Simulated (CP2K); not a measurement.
# IBr (iodine monobromide): BLYP-D3(BJ)/DZVP-MOLOPT-SR-GTH (core potential)

What is the vertical singlet–triplet gap of IBr (iodine monobromide) at BLYP-D3(BJ)/DZVP-MOLOPT-SR-GTH (core potential)? 

The results are computed with CP2K 2026.2.

**Experimental background.**

From NIST CCCBDB, for the gas: dipole moment 0.74 D.

The results are compared with them further down.

### Step 1. The structure to begin with

IBr: 2 atoms, total charge 0, spin state singlet. SMILES: `BrI`. The shape is that of a PBE0-D4/def2-TZVP optimisation.

Bond lengths: Br1–I2 2.464 Å.

### Step 2. A single-point energy at BLYP-D3(BJ)/DZVP-MOLOPT-SR-GTH (core potential)

run.inp

```
&FORCE_EVAL
   METHOD QS
   &DFT
      BASIS_SET_FILE_NAME BASIS_MOLOPT
      POTENTIAL_FILE_NAME GTH_POTENTIALS
      CHARGE 0
      MULTIPLICITY 1
      &QS
         METHOD GPW
         EPS_DEFAULT 1.0E-10
      &END QS
      &MGRID
         CUTOFF 400
         REL_CUTOFF 50
         NGRIDS 4
      &END MGRID
      &POISSON
         PERIODIC NONE
         POISSON_SOLVER MULTIPOLE
      &END POISSON
      &SCF
         SCF_GUESS ATOMIC
         EPS_SCF 1.0E-06
         MAX_SCF 50
         &OT ON
            MINIMIZER DIIS
            PRECONDITIONER FULL_SINGLE_INVERSE
         &END OT
         &OUTER_SCF
            EPS_SCF 1.0E-06
            MAX_SCF 5
         &END OUTER_SCF
      &END SCF
      &XC
         &XC_FUNCTIONAL BLYP
         &END XC_FUNCTIONAL
         &VDW_POTENTIAL
            POTENTIAL_TYPE PAIR_POTENTIAL
            &PAIR_POTENTIAL
               TYPE DFTD3(BJ)
               PARAMETER_FILE_NAME dftd3.dat
               REFERENCE_FUNCTIONAL BLYP
               R_CUTOFF 15
            &END PAIR_POTENTIAL
         &END VDW_POTENTIAL
      &END XC
      &PRINT
         &MOMENTS
            PERIODIC F
            REFERENCE COM
            MAX_MOMENT 1
         &END MOMENTS
         &MO_CUBES
            NLUMO 1
            NHOMO -1
            WRITE_CUBE F
         &END MO_CUBES
         &HIRSHFELD OFF
         &END HIRSHFELD
      &END PRINT
   &END DFT
   &SUBSYS
      &CELL
         ABC [angstrom] 7 7 9.5
         PERIODIC NONE
      &END CELL
      &COORD
         SCALED T
         Br   0.50000000   0.50000000   0.37032895
         I    0.50000000   0.50000000   0.62967105
      &END COORD
      &KIND Br
         BASIS_SET DZVP-MOLOPT-SR-GTH-q7
         POTENTIAL GTH-BLYP-q7
      &END KIND
      &KIND I
         BASIS_SET DZVP-MOLOPT-SR-GTH-q7
         POTENTIAL GTH-BLYP-q7
      &END KIND
   &END SUBSYS
&END FORCE_EVAL

&GLOBAL
   PROJECT run
   RUN_TYPE ENERGY
   PRINT_LEVEL MEDIUM
&END GLOBAL
```

The run is started by

```console
OMP_NUM_THREADS=1 cp2k.psmp -i run.inp > run.out 2>&1
```

What it wrote:

```text
CP2K| version string:                                       CP2K version 2026.2
[...]
 GLOBAL| Method name                                                        CP2K
[...]
 GLOBAL| Run type                                                         ENERGY
[...]
 DFT| Spin restricted Kohn-Sham (RKS) calculation                            RKS
 DFT| Multiplicity                                                             1
[...]
 DFT| Charge                                                                   0
[...]
 FUNCTIONAL| BECKE88:
 FUNCTIONAL| LYP:
[...]
 QS| Method:                                                                 GPW
[...]
 QS| Density cutoff [a.u.]:                                                200.0
[...]
 QS| Relative density cutoff [a.u.]:                                        25.0
[...]
                             - Atoms:                                          2
[...]
                             - Spherical basis functions:                     26
[...]
 Number of electrons:                                                         14
[...]
     1 OT DIIS     0.80E-01    0.4     0.15033740       -24.3202342621 -2.43E+01
[...]
    30 OT DIIS     0.80E-01    0.4     0.00000098       -24.7691771520 -4.28E-11
  *** SCF run converged in    30 steps ***
[...]
  Overlap energy of the core charge distribution:               0.00000000587900
  Self energy of the core charge distribution:                -52.32858387405440
  Core Hamiltonian energy:                                     11.13309932905636
  Hartree energy:                                              21.18434764670298
  Exchange-correlation energy:                                 -4.75411919940370
  Dispersion energy:                                           -0.00392106018054
  Total energy:                                               -24.76917715200030
[...]
                     Mulliken Population Analysis
 #  Atom  Element  Kind  Atomic population                           Net charge
       1     Br       1          7.100477                             -0.100477
       2     I        2          6.899523                              0.100477
 # Total charge                             14.000000                  0.000000
[...]
  Dipole moment [Debye]
    X=  0.1780449E-04 Y=  0.3068776E-05 Z=  0.7633714E+00  Total=      0.7633714
[...]
 HOMO - LUMO gap [eV] :    1.974914
 ENERGY| Total FORCE_EVAL ( QS ) energy [hartree]            -24.769177152000299
[...]
```

It took 15 s on 1 thread of Arm Neoverse V1, shared host; peak memory 0.49 GiB.

### Step 3. The triplet

qs.inp

```
&GLOBAL
 PROJECT_NAME qs
 RUN_TYPE ENERGY
 PRINT_LEVEL MEDIUM
&END GLOBAL

&FORCE_EVAL
 METHOD QUICKSTEP
 &DFT
  BASIS_SET_FILE_NAME BASIS_MOLOPT
  POTENTIAL_FILE_NAME GTH_POTENTIALS
  MULTIPLICITY 3
  SPIN_POLARIZED T
  &QS
   METHOD GPW
   EPS_DEFAULT 1.0E-10
  &END QS
  &MGRID
   CUTOFF 400
   REL_CUTOFF 50
   NGRIDS 4
  &END MGRID
  &POISSON
   PERIODIC NONE
   POISSON_SOLVER MULTIPOLE
  &END POISSON
  &SCF
   SCF_GUESS ATOMIC
   EPS_SCF 1.0E-06
   MAX_SCF 40
   &OT
    MINIMIZER CG
    PRECONDITIONER FULL_SINGLE_INVERSE
   &END OT
   &OUTER_SCF
    EPS_SCF 1.0E-06
    MAX_SCF 10
   &END OUTER_SCF
  &END SCF
  &XC
   &XC_FUNCTIONAL BLYP
   &END XC_FUNCTIONAL
   &VDW_POTENTIAL
    POTENTIAL_TYPE PAIR_POTENTIAL
    &PAIR_POTENTIAL
     TYPE DFTD3(BJ)
     PARAMETER_FILE_NAME dftd3.dat
     REFERENCE_FUNCTIONAL BLYP
     R_CUTOFF 15
    &END PAIR_POTENTIAL
   &END VDW_POTENTIAL
  &END XC
  &PRINT
   &MOMENTS
    PERIODIC F
    REFERENCE COM
    MAX_MOMENT 1
   &END MOMENTS
   &MO_CUBES
    NLUMO 3
    NHOMO -1
    WRITE_CUBE F
   &END MO_CUBES
   &HIRSHFELD OFF
   &END HIRSHFELD
  &END PRINT
 &END DFT
 &SUBSYS
  &CELL
   ABC 7 7 9.5
   PERIODIC NONE
  &END CELL
  &COORD
   UNIT bohr
   Br     0.0000000     0.0000000    -0.0054613
   I      0.0000000     0.0000000     4.6503514
  &END COORD
  &TOPOLOGY
   &CENTER_COORDINATES
   &END CENTER_COORDINATES
  &END TOPOLOGY
  &KIND Br
   BASIS_SET DZVP-MOLOPT-SR-GTH-q7
   POTENTIAL GTH-BLYP-q7
  &END KIND
  &KIND I
   BASIS_SET DZVP-MOLOPT-SR-GTH-q7
   POTENTIAL GTH-BLYP-q7
  &END KIND
 &END SUBSYS
&END FORCE_EVAL
```

The run is started by

```console
OMP_NUM_THREADS=1 cp2k.psmp -i qs.inp -o qs.out
```

What it wrote:

```text
CP2K| version string:                                       CP2K version 2026.2
[...]
 GLOBAL| Method name                                                        CP2K
[...]
 GLOBAL| Run type                                                         ENERGY
[...]
 DFT| Spin unrestricted (spin-polarized) Kohn-Sham calculation               UKS
 DFT| Multiplicity                                                             3
[...]
 DFT| Charge                                                                   0
[...]
 FUNCTIONAL| BECKE88:
 FUNCTIONAL| LYP:
[...]
 QS| Method:                                                                 GPW
[...]
 QS| Density cutoff [a.u.]:                                                200.0
[...]
 QS| Relative density cutoff [a.u.]:                                        25.0
[...]
                             - Atoms:                                          2
[...]
                             - Spherical basis functions:                     26
[...]
 Number of electrons:                                                          8
[...]
     1 OT CG       0.80E-01    0.9     0.08019992       -24.3384966299 -2.43E+01
[...]
    16 OT CG       0.33E+00    0.9     0.00000057       -24.7036292598 -6.77E-11
  *** SCF run converged in    16 steps ***
[...]
  Overlap energy of the core charge distribution:               0.00000000587900
  Self energy of the core charge distribution:                -52.32858387405440
  Core Hamiltonian energy:                                     11.28653924328319
  Hartree energy:                                              21.11063367821206
  Exchange-correlation energy:                                 -4.76829725290237
  Dispersion energy:                                           -0.00392106017665
  Total energy:                                               -24.70362925975917
[...]
                     Mulliken Population Analysis
 #  Atom  Element  Kind  Atomic population (alpha,beta) Net charge  Spin moment
       1     Br       1         3.957733     3.138743    -0.096476     0.818990
       2     I        2         4.042267     2.861257     0.096476     1.181010
 # Total charge and spin        8.000000     6.000000     0.000000     2.000000
[...]
  Dipole moment [Debye]
    X= -0.5617360E-05 Y=  0.1473947E-05 Z=  0.8834404E+00  Total=      0.8834404
[...]
 HOMO - LUMO gap [eV] :   -0.001186
 ENERGY| Total FORCE_EVAL ( QS ) energy [hartree]            -24.703629259759172
[...]
```

It took 2.3 min on 1 thread of Arm Neoverse V1, shared host; peak memory 0.61 GiB.

### Step 4. Results

Level: BLYP-D3(BJ)/DZVP-MOLOPT-SR-GTH (core potential).

| quantity | value |
| --- | --- |
| singlet: total energy | -24.76918 Eh |
| singlet: dipole moment | 0.76 D |
| singlet: HOMO energy | -5.98 eV |
| singlet: LUMO energy | -4.00 eV |
| singlet: HOMO–LUMO gap | 1.97 eV |
| singlet: dispersion energy | -10.29 kJ/mol |
| triplet: total energy | -24.70363 Eh |
| triplet: dipole moment | 0.88 D |
| triplet: HOMO energy (highest over α and β) | -4.16 eV |
| triplet: dispersion energy | -10.29 kJ/mol |
| triplet: ⟨S²⟩ | 2.002 |
| vertical energy of the triplet above the singlet | 1.784 eV |

What this shows: At this shape the triplet lies 1.78 eV (41 kcal/mol) above the singlet. At BLYP-D3(BJ)/DZVP-MOLOPT-SR-GTH: Experiment gives 0.74 D for the dipole moment (NIST CCCBDB), so the computed value is 0.02 D (3 %) too high.
